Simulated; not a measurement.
Program: an electronic-structure code.

The input (input.yaml):

```yaml
crystal:
  lattice:
    - [0.0, 4.578, 4.578]
    - [4.578, 0.0, 4.578]
    - [4.578, 4.578, 0.0]
  atoms:
    - { symbol: Zr, position: [0.25055175, 0.25190232, 0.24666386] }
    - { symbol: "N", position: [-0.00129453, 2.515e-05, 0.00229194] }
    - { symbol: Zr, position: [0.25050871, 0.25196207, 0.75070264] }
    - { symbol: "N", position: [-0.00140385, 9.56e-05, 0.49876649] }
    - { symbol: Zr, position: [0.24771626, 0.75134488, 0.2503963] }
    - { symbol: "N", position: [0.0453141, 0.48569497, -0.01557181] }
    - { symbol: Zr, position: [0.25045584, 0.74780051, 0.75074961] }
    - { symbol: "N", position: [-0.00142383, 0.50330629, 0.4989139] }
    - { symbol: Zr, position: [0.75002686, 0.24909893, 0.2503179] }
    - { symbol: "N", position: [0.4842095, 0.04681888, -0.01559678] }
    - { symbol: Zr, position: [0.74646034, 0.25184687, 0.75077784] }
    - { symbol: "N", position: [0.50195231, -2.015e-05, 0.49898272] }
    - { symbol: Zr, position: [0.75009559, 0.75147872, 0.25031808] }
    - { symbol: "N", position: [0.48416716, 0.4856992, -0.01566119] }
    - { symbol: Zr, position: [0.75014065, 0.75141489, 0.74793339] }
    - { symbol: "N", position: [0.48420797, 0.4856958, 0.54558068] }
    - { symbol: "N", position: [0.62449926, 0.62589406, 0.12471473] }
basis:
  ecutwfc: 420.0
kpoints:
  mp_grid: { grid: [3, 3, 3] }
hamiltonian:
  xc: pbe
  pseudopotentials: { kind: paw, paw: { folder: soft_1 } }
scf:
  occupations: { method: fermi_dirac, width: 0.05 }
  lower_state_search: "off"
  max_iter: 72
neb:
  images: 5
  f_tol: 0.03
  initial_path: idpp
  max_iterations: 8
  spring: 10.0
  final_atoms:
    - { symbol: Zr, position: [0.25316619, 0.24923436, 0.24897753] }
    - { symbol: "N", position: [-0.04562737, 0.01551178, 0.01524223] }
    - { symbol: Zr, position: [0.24934581, 0.25199919, 0.74950436] }
    - { symbol: "N", position: [0.00073794, -0.002181, 0.5009007] }
    - { symbol: Zr, position: [0.24934686, 0.74975781, 0.25174152] }
    - { symbol: "N", position: [0.00073249, 0.50116165, -0.00242727] }
    - { symbol: Zr, position: [0.24934565, 0.74976282, 0.74950503] }
    - { symbol: "N", position: [0.00072714, 0.50115107, 0.50089116] }
    - { symbol: Zr, position: [0.74881885, 0.2492344, 0.24897895] }
    - { symbol: "N", position: [0.51506953, 0.01550926, 0.01523782] }
    - { symbol: Zr, position: [0.74881586, 0.24923308, 0.75332979] }
    - { symbol: "N", position: [0.51507937, 0.01551644, 0.45452681] }
    - { symbol: Zr, position: [0.74881376, 0.75359254, 0.24897283] }
    - { symbol: "N", position: [0.51508638, 0.45477618, 0.01525594] }
    - { symbol: Zr, position: [0.75158133, 0.74975964, 0.74950496] }
    - { symbol: "N", position: [0.49741801, 0.50115803, 0.50089474] }
    - { symbol: "N", position: [0.37490916, 0.87530817, -0.12493878] }
  order_check: true
  optimiser: bfgs
```

Command:

```bash
$ dft run input.yaml --threads 4 --pin off --max-ram 10240MiB --backend cpu --events-out ev --progress --plain --runs-dir out
```

Problem. Does this input run?

Solution. The program refused the input.

```
Error: YAML parse error: error: line 60 column 14: unknown variant `bfgs`, expected one of quadratic_models, fire, lbfgs
  --> <input>:60:14
   |
58 |     - { symbol: "N", position: [0.37490916, 0.87530817, -0.12493878] }
59 |   order_check: true
60 |   optimiser: bfgs
   |              ^ unknown variant `bfgs`, expected one of quadratic_models, fire, lbfgs
61 | checkpoint: { write: ck, compress: false, write_wavefunctions: false, write_ev…
```

The PBE path search behind this (17 atoms in its input) lasted 0.02 s of wall time on 4 threads of Arm Neoverse V2. The host was shared, and the program was a development build.
